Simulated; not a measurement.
BaTiO3:

```
Ba Ti O
1.0
    -2.82767   -1.63255   -2.31773
     2.82767   -4.89766    0.00000
    -2.82767   -1.63255    4.63546
Ba Ti O
2 2 6
Cartesian
  0.0173 -6.4883 4.4750
  -2.8449 -4.9396 0.1605
  -0.0507 -6.4912 1.1667
  0.0507 -3.3041 -0.9720
  -2.9184 -3.1975 2.1689
  0.0907 -4.8993 -0.0148
  -1.2876 -5.6890 2.2893
  -1.4829 -2.5067 -0.1352
  -4.0760 -2.5422 -0.0739
  1.1912 -2.3885 -0.0897
```

Program: an electronic-structure code. Alike in all runs: potentials or basis built-in PAW; no spin polarisation; cell as given; smearing fermi-dirac 0.05 eV.

Question: Order these runs on this cell by their pressure, lowest first.
A. level PBE; k mesh 2 × 2 × 2; cutoff (eV) 420; mesh quality coarse
B. level r2SCAN+U; U Ti d U = 1 eV; k mesh 7 × 5 × 5; cutoff (eV) 500; points for each segment of the path 10; hubbard projectors ortho-atomic (the default); double counting fll (the default); mesh quality not flagged
C. level LDA+U; U Ti d U = 5 eV; k mesh 7 × 5 × 5; cutoff (eV) 420; points for each segment of the path 10; hubbard projectors ortho-atomic (the default); double counting fll (the default); mesh quality not flagged

Answer: C (-0.7 GPa), B (5.8 GPa), A (8.8 GPa).

Caveats: some runs use coarse meshes; the PAW data sets come from PBE, with cores solved anew for the run's functional, which leaves a small shift of forces and pressure (some runs).

Wall-clock times with 10 atoms in the input: PBE single point, 0.42 s; LDA+U band structure, 19 s; r2SCAN+U band structure, 30 s. They ran on 4 threads of AMD EPYC 9R45 (Zen 5). Launch command: `dft run input.yaml --threads 4 --pin off --max-ram 11264MiB --backend cpu --events-out ev --progress --plain --runs-dir out`. Each time covers all that its run computed. The hosts were shared, so the times are rough. The program was a development build.
